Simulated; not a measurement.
# Ge: scans of the energy surface

The task, for Ge: see how energy and stress answer to the strain pattern (0, 0, 0, 1, 0, 0) and strain the cell in the xy plane and along z independently.

Computed with an electronic-structure code (DFT PBEsol, scalar-relativistic, plane waves, PAW, unless a step's input says otherwise).

### 1 The structure to begin with

It takes space group Imma (No. 74, orthorhombic). Conventional cell: a = 4.992 Å, b = 5.302 Å, c = 2.874 Å, α = 90.00°, β = 90.00°, γ = 90.00°. Ge (site symmetry mm2) is surrounded by 6 Ge at 2.68 to 2.87 Å.

As a file:

```cif
data_structure
_symmetry_space_group_name_H-M 'Imma'
_symmetry_Int_Tables_number 74
_cell_length_a 4.9918
_cell_length_b 5.3017
_cell_length_c 2.8739
_cell_angle_alpha 90.000
_cell_angle_beta 90.000
_cell_angle_gamma 90.000
_cell_volume 76.06
loop_
_atom_site_label
_atom_site_type_symbol
_atom_site_symmetry_multiplicity
_atom_site_Wyckoff_symbol
_atom_site_fract_x
_atom_site_fract_y
_atom_site_fract_z
_atom_site_occupancy
Ge1 Ge 4 e 0.00000 0.75000 0.93594 1
```

It goes back to an entry of the Materials Project, which need not be the stable form.

The cell is taken as given, not relaxed at this level.

### 2 Zero of energy

Reference values: F = -8506.6422 eV; pressure -2.52 GPa; largest force 0.048 eV/Å; gap on the mesh none (metal). It was computed beforehand with the settings of the runs below.

### 3 The scan: a strain scan

The cell is strained by ε times the Voigt pattern (0, 0, 0, 1, 0, 0) (xx, yy, zz, yz, xz, xy; engineering shear), with fractional coordinates fixed (clamped ions). The stress on the pattern is the sum of the stress components weighted by it, tension positive.

### 4 ε = -0.1500

input.yaml

```yaml
crystal:
  lattice:
    - [-2.495898, 2.543091975, 1.238132275]
    - [2.495898, -2.758634025, 1.635761725]
    - [2.495898, 2.758634025, -1.635761725]
  atoms:
    - { symbol: Ge, position: [0.185943, 0.935943, 0.25] }
    - { symbol: Ge, position: [0.814057, 0.064057, 0.75] }
basis:
  ecutwfc: 420
kpoints:
  mp_grid: { grid: [20, 20, 20] }
hamiltonian:
  xc: pbesol
scf:
  occupations: { method: gaussian, width: 0.15 }
output:
  forces: true
  stress: true
  eigenvalues: true
```

The run is started by

```console
$ dft run input.yaml --threads 1 --pin off --max-ram 2560MiB --backend cpu --events-out ev --progress --plain --runs-dir out
```

Standard output (excerpt; [...] marks lines left out):

```text
Warning: RAYON_NUM_THREADS=1 ignored (pool sized by the plan → 1); use --threads N
[...]
Pseudopotentials: kind: paw
Pseudopotential: Ge, paw, valence charge 14, recommended cutoff 420 eV (normal), Ge.paw
Functional definition: PBEsol
[...]
Crystal: 2 atoms, lattice volume = 37.815 Å³
Basis set: ecut = 420 eV, 739 PW (Γ), exchange–correlation on 54×60×60 points (8 copies of the dense FFT grid, shifted against one another)
Bands: 18, of which v1, the nominal top of the filled ones, is band 14 counted from 1 (13 counted from 0)
Symmetry: 4 space group operations
Space group: C2/m (ITA 12), of the structure as read, at distance tolerance 3.4e-5 Å
k-points: 2112 of 8000
[...]
SCF iter   1: F=—  HF=-8506.553978 eV  |F-HF|=—  |Δ(HF+E_count)|=         —  Δρ=2.10e-3  dr2=1.07e-3  ethr=1.77e-3  ⟨swp⟩=5.0  Hψ=154737  notcnv=0
[...]
SCF iter   6: F=-8506.552885 eV  HF=-8506.552885 eV  |F-HF|=3.62e-10  |Δ(HF+E_count)|=   3.70e-9  Δρ=3.22e-6  dr2=3.39e-9  ethr=1.77e-10  ⟨swp⟩=3.3  Hψ=124512  notcnv=0
[...]
SCF converged after 6 iterations
Free energy (F): -8506.552885 eV
[...]
E sigma→0 (E₀):  -8506.547409 eV
Entropy (-TS):   -0.010952 eV (-5.476 meV/atom)
Fermi energy:    10.746152 eV
[...]
--- Forces (eV/Å), atoms counted from 1 ---
  atom   1  Ge     0.00000000    -0.06906521    -0.07164744
  atom   2  Ge     0.00000000     0.06906521     0.07164744
[...]
--- Stress (GPa, compression-positive) ---
       -1.675976       0.000000       0.000000
        0.000000      -1.322914       4.172357
        0.000000       4.172356      -1.501445
  P = ⅓ Tr σ = -1.5001 GPa (-15.001 kbar)
--- Band table (eV; the first three rows and the last of 2112) ---
  k-point 0: bands = ["-13.9594", "-13.8855", "-13.8799", "-13.8776", "-13.8420", "-13.8058", "-13.7527", "-13.7464", "-13.7175", "-13.6494", "-2.3888", "7.0074", "8.4890", "8.8509", "14.1764", "17.2023", "17.8888", "18.5298"]
[...]
```

Run time: 85 s. Hardware: 1 thread of Intel Xeon Platinum 8259CL at 2.50GHz (Skylake/Cascade Lake), shared host; peak memory 1.4 GiB.

### 5 Point ε = 0.1125

input.yaml: that of step 4 with these lines changed.

```diff
@@ -2,5 +2,5 @@
   lattice:
-    - [-2.495898, 2.543091975, 1.238132275]
-    - [2.495898, -2.758634025, 1.635761725]
-    - [2.495898, 2.758634025, -1.635761725]
+    - [-2.495898, 2.7316912688, 1.5860580438]
+    - [2.495898, -2.5700347313, 1.2878359562]
+    - [2.495898, 2.5700347313, -1.2878359562]
   atoms:
@@ -20 +20,5 @@
   eigenvalues: true
+  write_density: true
+  write_potential: true
+  elf: true
+  volumetric_format: npy
```

The run is started by

```console
$ dft run input.yaml --threads 1 --pin off --max-ram 2560MiB --backend cpu --events-out ev --progress --plain --runs-dir out
```

Standard output (excerpt; [...] marks lines left out):

```text
[...]
SCF converged after 6 iterations
Free energy (F): -8506.587744 eV
[...]
E sigma→0 (E₀):  -8506.582715 eV
Entropy (-TS):   -0.010057 eV (-5.029 meV/atom)
Fermi energy:    10.703662 eV
[...]
--- Forces (eV/Å), atoms counted from 1 ---
  atom   1  Ge    -0.00000000     0.03944803    -0.05991934
  atom   2  Ge     0.00000000    -0.03944803     0.05991934
[...]
--- Stress (GPa, compression-positive) ---
       -1.951363       0.000000       0.000000
        0.000000      -2.026795      -3.763261
        0.000000      -3.763261      -1.818039
  P = ⅓ Tr σ = -1.9321 GPa (-19.321 kbar)
--- Band table (eV; the first three rows and the last of 2112) ---
  k-point 0: bands = ["-14.0009", "-13.9257", "-13.9206", "-13.9205", "-13.8847", "-13.8481", "-13.7905", "-13.7886", "-13.7584", "-13.6899", "-2.4108", "6.9353", "8.4147", "8.8143", "14.1357", "17.4551", "17.7633", "18.5535"]
[...]
```

Wall time 1.9 min (1 thread of Intel Xeon Platinum 8259CL at 2.50GHz (Skylake/Cascade Lake), shared host); peak memory 1.3 GiB.

The maps below are laid out on this run's own conventional cell (a, b, c = 5.749, 4.992, 2.878 Å).

Density in a lattice plane of the grid's cell (edges 5.75 and 2.88 Å, at 0.000 of the third edge), which holds Ge.

Ten even steps from '0' (0.09 e/Å³) to '9' (47.15 e/Å³):
```
000000000000000002541000
000000000000000016951000
000000000000000013310000
000000000000000000000000
000000000000000000000000
000000000000000000000000
000001331000000000000000
000015961000000000000000
000014520000000000000000
000000000000000000000000
```
Columns run along the first of these edges and rows up along the second, over one cell in 24 and 10 even steps from the bottom left corner. Atoms in the plane (fractional): Ge at (0.25, 0.19), Ge at (0.75, 0.81).

ELF in the same plane.

Ten even steps from ' ' (0.02) to '@' (0.65):
```
@@%%**++++++++++**++--::::==**++--      ..==**%%
####**++++******++==----++****==..      ..++##%%
++====++++**********++**####**==..    ..==**##**
::::--==++**********##%%%%%%**++--::--++****++--
..::--++************##%%@@%%##************++--::
::--++****++--::--++**%%%%%%##**********++==--::
++**##**==..    ..==**####**++**********++++====
##%%##++..      ..==****++----==++******++++**##
@@%%**==..      --++**==::::--++**++++++++++**%%
@@%%**++::..::==++++++--::--++++++==::..::++**%%
```
Columns run along the first of these edges and rows up along the second, over one cell in 24 and 10 even steps from the bottom left corner. Atoms in the plane (fractional): Ge at (0.25, 0.19), Ge at (0.75, 0.81).

Both are smooth fields of the valence electrons: close to the nuclei they are not physical.

Outside the cores ELF peaks at 0.65 on the Ge–Ge line, 1.3 Å from Ge.

### 6 ε = -0.0750

input.yaml: that of step 5 with these lines changed.

```diff
@@ -2,5 +2,5 @@
   lattice:
-    - [-2.495898, 2.7316912688, 1.5860580438]
-    - [2.495898, -2.5700347313, 1.2878359562]
-    - [2.495898, 2.5700347313, -1.2878359562]
+    - [-2.495898, 2.5969774875, 1.3375396375]
+    - [2.495898, -2.7047485125, 1.5363543625]
+    - [2.495898, 2.7047485125, -1.5363543625]
   atoms:
```

The run is started by

```console
$ dft run input.yaml --threads 1 --pin off --max-ram 2560MiB --backend cpu --events-out ev --progress --plain --runs-dir out
```

Standard output (excerpt; [...] marks lines left out):

```text
Warning: RAYON_NUM_THREADS=1 ignored (pool sized by the plan → 1); use --threads N
[...]
[... 3 set-up lines as earlier in the session ...]
[...]
Crystal: 2 atoms, lattice volume = 37.976 Å³
Basis set: ecut = 420 eV, 757 PW (Γ), exchange–correlation on 54×54×54 points (8 copies of the dense FFT grid, shifted against one another)
Bands: 18, of which v1, the nominal top of the filled ones, is band 14 counted from 1 (13 counted from 0)
[... 2 set-up lines as earlier in the session ...]
k-points: 2112 of 8000
[...]
SCF iter   1: F=—  HF=-8506.617666 eV  |F-HF|=—  |Δ(HF+E_count)|=         —  Δρ=2.12e-3  dr2=1.05e-3  ethr=1.77e-3  ⟨swp⟩=5.0  Hψ=154606  notcnv=0
[...]
SCF iter   6: F=-8506.616601 eV  HF=-8506.616601 eV  |F-HF|=1.80e-10  |Δ(HF+E_count)|=   1.33e-8  Δρ=3.13e-6  dr2=2.47e-9  ethr=1.81e-10  ⟨swp⟩=5.7  Hψ=192141  notcnv=0
[...]
SCF converged after 6 iterations
Free energy (F): -8506.616601 eV
[...]
E sigma→0 (E₀):  -8506.611769 eV
Entropy (-TS):   -0.009663 eV (-4.831 meV/atom)
Fermi energy:    10.671389 eV
[...]
--- Forces (eV/Å), atoms counted from 1 ---
  atom   1  Ge    -0.00000000    -0.02057614    -0.05273197
  atom   2  Ge     0.00000000     0.02057614     0.05273197
[...]
--- Stress (GPa, compression-positive) ---
       -2.054416       0.000000       0.000000
        0.000000      -2.596018       2.842697
        0.000000       2.842696      -2.128319
  P = ⅓ Tr σ = -2.2596 GPa (-22.596 kbar)
--- Band table (eV; the first three rows and the last of 2112) ---
  k-point 0: bands = ["-14.0309", "-13.9548", "-13.9515", "-13.9503", "-13.9155", "-13.8784", "-13.8192", "-13.8177", "-13.7880", "-13.7193", "-2.4268", "6.8841", "8.3614", "8.7881", "14.1066", "17.6568", "17.6753", "18.5574"]
[...]
```

Run time: 1.8 min. Hardware: 1 thread of Intel Xeon Platinum 8259CL at 2.50GHz (Skylake/Cascade Lake), shared host; peak memory 1.3 GiB.

The maps below are laid out on this run's own conventional cell (a, b, c = 5.842, 4.992, 2.876 Å).

Density in a lattice plane of the grid's cell (edges 5.84 and 2.88 Å, at 0.000 of the third edge), which holds Ge.

Values in e/Å³, 6 rows by 12 columns:
```
 0.25  0.21  0.24  0.24  0.20  0.15  0.13  0.24  0.92 10.20  4.87  0.61
 0.14  0.13  0.22  0.39  0.48  0.32  0.26  0.51  5.93 42.89  4.18  0.39
 0.10  0.18  0.56  3.52  3.09  0.61  0.35  0.61  3.09  3.52  0.56  0.18
 0.14  0.39  4.18 42.89  5.93  0.51  0.26  0.32  0.48  0.39  0.22  0.13
 0.25  0.61  4.87 10.20  0.92  0.24  0.13  0.15  0.20  0.24  0.24  0.21
 0.32  0.42  0.67  0.51  0.25  0.12  0.09  0.12  0.25  0.51  0.67  0.42
```
Columns run along the first of these edges and rows up along the second, over one cell in 12 and 6 even steps from the bottom left corner. Atoms in the plane (fractional): Ge at (0.75, 0.69), Ge at (0.25, 0.31).

ELF in the same plane.

Ten even steps from ' ' (0.02) to '@' (0.65):
```
@@%%##**********++==--::::--++****++--::--++**%%
##****************++======**##**==..    ..==**##
++----==++******++++****##%%##++..      ..==****
::::--++****++++++++**%%@@%%**==..      --++++==
..::==++++==::..::++**%%@@%%**++::..::==++++==::
::==++++--      ..==**%%@@%%**++++++++****++--::
++****==..      ..++##%%##****++++******++==----
####**==..    ..==**##**======++****************
@@%%**++--::--++****++--::::--==++**********##%%
@@%%##************++--......--++************##%%
```
Columns run along the first of these edges and rows up along the second, over one cell in 24 and 10 even steps from the bottom left corner. Atoms in the plane (fractional): Ge at (0.75, 0.69), Ge at (0.25, 0.31).

Both are smooth fields of the valence electrons: close to the nuclei they are not physical.

Maxima of ELF outside the ion cores: 0.65 on the Ge–Ge line, 1.3 Å from Ge.

### 7 Point ε = 0.0375

input.yaml

```yaml
crystal:
  lattice:
    - [-2.495898, 2.6778057562, 1.4866506812]
    - [2.495898, -2.6239202438, 1.3872433188]
    - [2.495898, 2.6239202438, -1.3872433188]
  atoms:
    - { symbol: Ge, position: [0.185943, 0.935943, 0.25] }
    - { symbol: Ge, position: [0.814057, 0.064057, 0.75] }
basis:
  ecutwfc: 420
kpoints:
  mp_grid: { grid: [20, 20, 20] }
hamiltonian:
  xc: pbesol
scf:
  occupations: { method: gaussian, width: 0.15 }
output:
  forces: true
  stress: true
  eigenvalues: true
```

The run is started by

```console
$ dft run input.yaml --threads 1 --pin off --max-ram 2560MiB --backend cpu --events-out ev --progress --plain --runs-dir out
```

Standard output (excerpt; [...] marks lines left out):

```text
Warning: RAYON_NUM_THREADS=1 ignored (pool sized by the plan → 1); use --threads N
[...]
[... 3 set-up lines as earlier in the session ...]
[...]
Crystal: 2 atoms, lattice volume = 38.016 Å³
Basis set: ecut = 420 eV, 757 PW (Γ), exchange–correlation on 54×54×54 points (8 copies of the dense FFT grid, shifted against one another)
Bands: 18, of which v1, the nominal top of the filled ones, is band 14 counted from 1 (13 counted from 0)
[... 2 set-up lines as earlier in the session ...]
k-points: 2112 of 8000
[...]
SCF iter   1: F=—  HF=-8506.636720 eV  |F-HF|=—  |Δ(HF+E_count)|=         —  Δρ=2.14e-3  dr2=1.06e-3  ethr=1.77e-3  ⟨swp⟩=5.0  Hψ=154594  notcnv=0
[...]
SCF iter   6: F=-8506.635663 eV  HF=-8506.635663 eV  |F-HF|=2.13e-10  |Δ(HF+E_count)|=   1.65e-8  Δρ=3.12e-6  dr2=2.19e-9  ethr=1.78e-10  ⟨swp⟩=3.2  Hψ=124229  notcnv=0
[...]
SCF converged after 6 iterations
Free energy (F): -8506.635663 eV
[...]
E sigma→0 (E₀):  -8506.630916 eV
Entropy (-TS):   -0.009493 eV (-4.746 meV/atom)
Fermi energy:    10.654828 eV
[...]
--- Forces (eV/Å), atoms counted from 1 ---
  atom   1  Ge    -0.00000000     0.00995794    -0.04945003
  atom   2  Ge     0.00000000    -0.00995794     0.04945003
[...]
--- Stress (GPa, compression-positive) ---
       -2.011305       0.000000       0.000000
        0.000000      -2.963566      -1.523654
        0.000000      -1.523653      -2.401248
  P = ⅓ Tr σ = -2.4587 GPa (-24.587 kbar)
--- Band table (eV; the first three rows and the last of 2112) ---
  k-point 0: bands = ["-14.0492", "-13.9724", "-13.9702", "-13.9682", "-13.9340", "-13.8968", "-13.8376", "-13.8342", "-13.8061", "-13.7372", "-2.4365", "6.8535", "8.3296", "8.7721", "14.0892", "17.6230", "17.7878", "18.5542"]
[...]
```

It took 1.7 min on 1 thread of Intel Xeon Platinum 8259CL at 2.50GHz (Skylake/Cascade Lake), shared host; peak memory 1.4 GiB.

### 8 At ε = 0.1312

input.yaml: that of step 7 with these lines changed.

```diff
@@ -2,5 +2,5 @@
   lattice:
-    - [-2.495898, 2.6778057562, 1.4866506812]
-    - [2.495898, -2.6239202438, 1.3872433188]
-    - [2.495898, 2.6239202438, -1.3872433188]
+    - [-2.495898, 2.7451267232, 1.6108436128]
+    - [2.495898, -2.5565992768, 1.2630503872]
+    - [2.495898, 2.5565992768, -1.2630503872]
   atoms:
```

The run is started by

```console
$ dft run input.yaml --threads 1 --pin off --max-ram 2560MiB --backend cpu --events-out ev --progress --plain --runs-dir out
```

Standard output (excerpt; [...] marks lines left out):

```text
[...]
SCF converged after 6 iterations
Free energy (F): -8506.570841 eV
[...]
E sigma→0 (E₀):  -8506.565634 eV
Entropy (-TS):   -0.010413 eV (-5.206 meV/atom)
Fermi energy:    10.722993 eV
[...]
--- Forces (eV/Å), atoms counted from 1 ---
  atom   1  Ge     0.00000000     0.05209574    -0.06509088
  atom   2  Ge     0.00000000    -0.05209574     0.06509088
[...]
--- Stress (GPa, compression-positive) ---
       -1.853055       0.000000       0.000000
        0.000000      -1.681251      -4.052664
        0.000000      -4.052664      -1.651637
  P = ⅓ Tr σ = -1.7286 GPa (-17.286 kbar)
--- Band table (eV; the first three rows and the last of 2112) ---
  k-point 0: bands = ["-13.9816", "-13.9071", "-13.9017", "-13.9006", "-13.8649", "-13.8285", "-13.7729", "-13.7690", "-13.7393", "-13.6710", "-2.4006", "6.9686", "8.4491", "8.8313", "14.1546", "17.3341", "17.8211", "18.5450"]
[...]
```

It took 84 s on 1 thread of Intel Xeon Platinum 8259CL at 2.50GHz (Skylake/Cascade Lake), shared host; peak memory 1.3 GiB.

### 9 All points together

The scan, with free energies counted from the undisturbed cell:

```tsv
ε	ΔE (meV/atom)	stress on the pattern (GPa)	pressure (GPa)
-0.1500	44.7	-4.17	-1.5
-0.0750	12.8	-2.84	-2.3
0.0000	0.0	0.00	-2.5
0.0375	3.3	1.52	-2.5
0.1125	27.2	3.76	-1.9
0.1312	35.7	4.05	-1.7
```

Not run, since symmetry makes them alike: 0.1500 repeats -0.1500, -0.1125 repeats 0.1125, 0.0750 repeats -0.0750, -0.0375 repeats 0.0375. Energy, pressure and gap are the same there.

### 10 Setting up a two-dimensional strain map

The cell is strained by p along both x and y and by q along z, with fractional coordinates fixed.

### 11 p = -0.050, q = -0.050

input.yaml: that of step 8 with these lines changed.

```diff
@@ -2,5 +2,5 @@
   lattice:
-    - [-2.495898, 2.7451267232, 1.6108436128]
-    - [2.495898, -2.5565992768, 1.2630503872]
-    - [2.495898, 2.5565992768, -1.2630503872]
+    - [-2.3711031, 2.51831985, 1.36509965]
+    - [2.3711031, -2.51831985, 1.36509965]
+    - [2.3711031, 2.51831985, -1.36509965]
   atoms:
```

The run is started by

```console
$ dft run input.yaml --threads 1 --pin off --max-ram 2560MiB --backend cpu --events-out ev --progress --plain --runs-dir out
```

Standard output (excerpt; [...] marks lines left out):

```text
Warning: RAYON_NUM_THREADS=1 ignored (pool sized by the plan → 1); use --threads N
[...]
[... 3 set-up lines as earlier in the session ...]
[...]
Crystal: 2 atoms, lattice volume = 32.605 Å³
Basis set: ecut = 420 eV, 647 PW (Γ), exchange–correlation on 50×50×50 points (8 copies of the dense FFT grid, shifted against one another)
Bands: 18, of which v1, the nominal top of the filled ones, is band 14 counted from 1 (13 counted from 0)
Symmetry: 8 space group operations
Space group: Imma (ITA 74), of the structure as read, at distance tolerance 3.2e-5 Å
k-points: 1166 of 8000
[...]
SCF iter   1: F=—  HF=-8506.513129 eV  |F-HF|=—  |Δ(HF+E_count)|=         —  Δρ=2.06e-3  dr2=6.29e-4  ethr=1.77e-3  ⟨swp⟩=5.0  Hψ=85673  notcnv=0
[...]
SCF iter   6: F=-8506.512134 eV  HF=-8506.512134 eV  |F-HF|=9.90e-9  |Δ(HF+E_count)|=   6.63e-8  Δρ=9.46e-6  dr2=2.32e-8  ethr=3.57e-10  ⟨swp⟩=5.0  Hψ=87314  notcnv=0
[...]
SCF converged after 6 iterations
Free energy (F): -8506.512134 eV
[...]
E sigma→0 (E₀):  -8506.508130 eV
Entropy (-TS):   -0.008007 eV (-4.003 meV/atom)
Fermi energy:    13.163115 eV
[...]
--- Forces (eV/Å), atoms counted from 1 ---
  atom   1  Ge     0.00000000     0.00000000    -0.03480933
  atom   2  Ge     0.00000000     0.00000000     0.03480933
[...]
--- Stress (GPa, compression-positive) ---
       13.529314       0.000000       0.000000
        0.000000      11.454930       0.000000
        0.000000       0.000000      11.665492
  P = ⅓ Tr σ = 12.2166 GPa (122.166 kbar)
--- Band table (eV; the first three rows and the last of 1166) ---
  k-point 0: bands = ["-11.7636", "-11.6495", "-11.6401", "-11.6302", "-11.5745", "-11.5231", "-11.4253", "-11.4236", "-11.3867", "-11.2873", "-1.3467", "9.9327", "10.3305", "10.8568", "16.2423", "21.0157", "21.4826", "22.3349"]
[...]
```

Wall time 36 s (1 thread of Intel Xeon Platinum 8259CL at 2.50GHz (Skylake/Cascade Lake), shared host); peak memory 0.85 GiB.

### 12 At p = -0.050, q = 0.000

input.yaml: that of step 11 with these lines changed.

```diff
@@ -2,5 +2,5 @@
   lattice:
-    - [-2.3711031, 2.51831985, 1.36509965]
-    - [2.3711031, -2.51831985, 1.36509965]
-    - [2.3711031, 2.51831985, -1.36509965]
+    - [-2.3711031, 2.51831985, 1.436947]
+    - [2.3711031, -2.51831985, 1.436947]
+    - [2.3711031, 2.51831985, -1.436947]
   atoms:
```

The run is started by

```console
$ dft run input.yaml --threads 1 --pin off --max-ram 2560MiB --backend cpu --events-out ev --progress --plain --runs-dir out
```

Standard output (excerpt; [...] marks lines left out):

```text
[...]
SCF converged after 6 iterations
Free energy (F): -8506.588966 eV
[...]
E sigma→0 (E₀):  -8506.585105 eV
Entropy (-TS):   -0.007723 eV (-3.861 meV/atom)
Fermi energy:    12.293142 eV
[...]
--- Forces (eV/Å), atoms counted from 1 ---
  atom   1  Ge     0.00000000     0.00000000    -0.04615439
  atom   2  Ge     0.00000000     0.00000000     0.04615439
[...]
--- Stress (GPa, compression-positive) ---
        7.366253       0.000000       0.000000
        0.000000       9.308783       0.000000
        0.000000       0.000000       3.345067
  P = ⅓ Tr σ = 6.6734 GPa (66.734 kbar)
--- Band table (eV; the first three rows and the last of 1166) ---
  k-point 0: bands = ["-12.5767", "-12.4651", "-12.4319", "-12.4210", "-12.4181", "-12.3716", "-12.2710", "-12.2684", "-12.2206", "-12.1259", "-1.7343", "9.5229", "9.9561", "10.3078", "15.7298", "19.2802", "20.0941", "20.4590"]
[...]
```

It took 38 s on 1 thread of Intel Xeon Platinum 8259CL at 2.50GHz (Skylake/Cascade Lake), shared host; peak memory 0.87 GiB.

### 13 At p = -0.050, q = 0.050

input.yaml: that of step 12 with these lines changed.

```diff
@@ -2,5 +2,5 @@
   lattice:
-    - [-2.3711031, 2.51831985, 1.436947]
-    - [2.3711031, -2.51831985, 1.436947]
-    - [2.3711031, 2.51831985, -1.436947]
+    - [-2.3711031, 2.51831985, 1.50879435]
+    - [2.3711031, -2.51831985, 1.50879435]
+    - [2.3711031, 2.51831985, -1.50879435]
   atoms:
```

The run is started by

```console
$ dft run input.yaml --threads 1 --pin off --max-ram 2560MiB --backend cpu --events-out ev --progress --plain --runs-dir out
```

Standard output (excerpt; [...] marks lines left out):

```text
[...]
SCF converged after 6 iterations
Free energy (F): -8506.596439 eV
[...]
E sigma→0 (E₀):  -8506.592330 eV
Entropy (-TS):   -0.008218 eV (-4.109 meV/atom)
Fermi energy:    11.476693 eV
[...]
--- Forces (eV/Å), atoms counted from 1 ---
  atom   1  Ge     0.00000000     0.00000000    -0.07086868
  atom   2  Ge     0.00000000     0.00000000     0.07086868
[...]
--- Stress (GPa, compression-positive) ---
        2.467129       0.000000       0.000000
        0.000000       7.136828       0.000000
        0.000000       0.000000      -1.619261
  P = ⅓ Tr σ = 2.6616 GPa (26.616 kbar)
--- Band table (eV; the first three rows and the last of 1166) ---
  k-point 0: bands = ["-13.3301", "-13.2193", "-13.1907", "-13.1738", "-13.1605", "-13.1497", "-13.0495", "-13.0425", "-12.9911", "-12.9009", "-2.1029", "9.0897", "9.6059", "9.7616", "15.2655", "17.4034", "18.1952", "19.8293"]
[...]
```

Run time: 40 s. Hardware: 1 thread of Intel Xeon Platinum 8259CL at 2.50GHz (Skylake/Cascade Lake), shared host; peak memory 0.87 GiB.

[end of part 1 of 2]
